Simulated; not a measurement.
# Molecular dynamics of K3HS2O8

The input (input.yaml):

```yaml
accuracy: low
crystal:
  lattice:
    - [7.356638, -2.853553, 0.0]
    - [7.356638, 2.853553, 0.0]
    - [-2.207816, 0.0, 9.55473]
  atoms:
    - { symbol: K, position: [0.96430511, 0.44501503, 0.64057636] }
    - { symbol: K, position: [0.67293315, 0.01278469, 0.90408467] }
    - { symbol: K, position: [-0.0021532, 0.61310898, 0.33564814] }
    - { symbol: K, position: [0.42335459, 0.99776929, 0.16080765] }
    - { symbol: K, position: [0.23129185, 0.79605334, 0.76997443] }
    - { symbol: K, position: [0.78692668, 0.2405428, 0.25885903] }
    - { symbol: H, position: [0.55564363, 0.50383017, 0.04148012] }
    - { symbol: H, position: [0.49215421, 0.52916804, 0.559151] }
    - { symbol: S, position: [0.21716633, 0.61621753, 0.05466955] }
    - { symbol: S, position: [0.38767608, 0.88246364, 0.45921039] }
    - { symbol: S, position: [0.9380992, 0.35686428, 1.0212198] }
    - { symbol: S, position: [0.62585696, 0.16862689, 0.54520867] }
    - { symbol: O, position: [0.39960472, 0.64503673, 0.11190614] }
    - { symbol: O, position: [0.27868757, 0.78257763, 0.44227429] }
    - { symbol: O, position: [0.73701934, 0.33082811, 0.97513456] }
    - { symbol: O, position: [0.67565425, 0.36054673, 0.59632689] }
    - { symbol: O, position: [0.14514855, 0.67008721, 0.94811141] }
    - { symbol: O, position: [0.41941539, 0.94944078, 0.60586333] }
    - { symbol: O, position: [0.97920687, 0.33997316, 0.1349703] }
    - { symbol: O, position: [0.5941086, 0.11677378, 0.38561355] }
    - { symbol: O, position: [0.9760553, 0.84893393, 0.11627086] }
    - { symbol: O, position: [0.16267662, 0.0875923, 0.37481859] }
    - { symbol: O, position: [0.1346521, 0.16223605, 0.94225943] }
    - { symbol: O, position: [0.87895254, 0.95447878, 0.59575437] }
    - { symbol: O, position: [0.34101886, 0.34959882, 0.06141482] }
    - { symbol: O, position: [0.62535196, 0.70298693, 0.3879121] }
    - { symbol: O, position: [0.76592625, 0.61862963, 0.98725687] }
    - { symbol: O, position: [0.36712055, 0.34267714, 0.60827176] }
basis:
  ecutwfc: 420.0
kpoints:
  mp_grid: { grid: [2, 2, 1] }
hamiltonian:
  xc: pbe
  dispersion: d3bj
scf:
  occupations: { method: fermi_dirac, width: 0.05 }
  lower_state_search: "off"
md:
  timestep: 0.5
  n_steps: 140
  ensemble: nve
  temperature: 1950.0
  initial_velocities: maxwell_boltzmann
  seed: 290606
```

Launched with:

```bash
$ dft run input.yaml --threads 2 --pin off --max-ram 5120MiB --backend cpu --events-out ev --progress --plain --runs-dir out
```

It goes on from the last frame of an earlier run, with new velocities.

Output, in part (step lines):

```
md step     0: t =     0.00 fs  T =  1950.0 K  F+E_penalty+E_count = -21931.43971222 eV  E_kin = 6.805539 eV  conserved = -21924.63417327 eV  (10 SCF iters)
[... lines left out ...]
```

The steps, from the saved trajectory:

| time (fs) | T (K) | potential energy less start (eV) | conserved less start (meV/atom) |
| --- | --- | --- | --- |
| 0.0 | 1950 | 0.000 | 0.00 |
| 2.0 | 5447 | -12.400 | -7.03 |
| 4.0 | 7297 | -18.803 | -5.10 |
| 6.0 | 6962 | -17.604 | -3.98 |
| 8.0 | 6232 | -15.050 | -3.74 |
| 10.0 | 5581 | -12.777 | -3.70 |
| 12.0 | 5066 | -10.979 | -3.77 |
| 14.0 | 4581 | -9.287 | -3.78 |
| 16.0 | 4089 | -7.568 | -3.71 |
| 18.0 | 3721 | -6.282 | -3.63 |
| 20.0 | 3622 | -5.937 | -3.64 |
| 22.0 | 3776 | -6.478 | -3.74 |
| 24.0 | 4010 | -7.295 | -3.80 |
| 26.0 | 4175 | -7.874 | -3.86 |
| 28.0 | 4166 | -7.842 | -3.85 |
| 30.0 | 4019 | -7.326 | -3.75 |
| 32.0 | 3910 | -6.943 | -3.70 |
| 34.0 | 3936 | -7.037 | -3.74 |
| 36.0 | 4032 | -7.374 | -3.81 |
| 38.0 | 4086 | -7.562 | -3.81 |
| 40.0 | 4070 | -7.505 | -3.86 |
| 42.0 | 3939 | -7.047 | -3.76 |
| 44.0 | 3824 | -6.644 | -3.72 |
| 46.0 | 3817 | -6.620 | -3.77 |
| 48.0 | 3814 | -6.615 | -3.92 |
| 50.0 | 3705 | -6.228 | -3.70 |
| 52.0 | 3687 | -6.174 | -3.94 |
| 54.0 | 3515 | -5.567 | -3.77 |
| 56.0 | 3386 | -5.116 | -3.75 |
| 58.0 | 3355 | -5.011 | -3.86 |
| 60.0 | 3291 | -4.787 | -3.85 |
| 62.0 | 3274 | -4.728 | -3.86 |
| 64.0 | 3260 | -4.678 | -3.77 |
| 66.0 | 3300 | -4.816 | -3.74 |
| 68.0 | 3432 | -5.286 | -4.01 |
| 70.0 | 3338 | -4.947 | -3.61 |

The run went to its last step. The conserved energy wandered by up to 7.0 meV per atom (net -3.6 meV per atom), which is poor conservation. The system heated up, since it started high on the potential surface and ran downhill. The start is strongly strained: it lies 0.7 eV per atom above the lowest frames. A run of 0.07 ps of so small a system gives no equilibrium averages. Limits of this set-up: coarse k mesh, low accuracy level.

Mean squared displacements from the first frame to the last, about the centre of mass: K 0.47 Å², H 1.34 Å², S 0.31 Å², O 1.87 Å².

Last frame:

```xyz
28
Lattice="7.3566 -2.8536 0.0000 7.3566 2.8536 0.0000 -2.2078 0.0000 9.5547" Properties=species:S:1:pos:R:3
K 8.671 -1.367 6.679
K 2.716 -1.696 8.315
K 4.030 1.631 4.026
K 10.638 1.092 1.542
K 6.508 1.309 6.844
K 7.033 -1.548 2.551
H 7.149 0.514 0.062
H 6.282 1.092 4.422
S 5.603 1.473 1.132
S 8.488 1.356 4.415
S 7.170 -1.739 9.072
S 4.780 -1.058 5.232
O 7.187 1.283 0.571
O 6.972 1.584 4.230
O 5.495 -1.903 9.215
O 6.212 -0.936 5.782
O 3.194 3.198 5.340
O 8.533 0.833 5.836
O 8.497 -2.975 3.018
O 4.498 -1.125 3.733
O 13.188 -0.464 2.357
O 1.589 0.000 4.561
O 0.490 0.028 8.263
O 12.046 0.134 5.698
O 5.063 -0.060 1.278
O 8.991 0.471 3.415
O 7.306 -0.045 8.594
O 3.916 -0.026 5.769
```

Run time: 9.5 min on 2 threads of Arm Neoverse V2, on a shared host, peak memory 0.99 GiB.
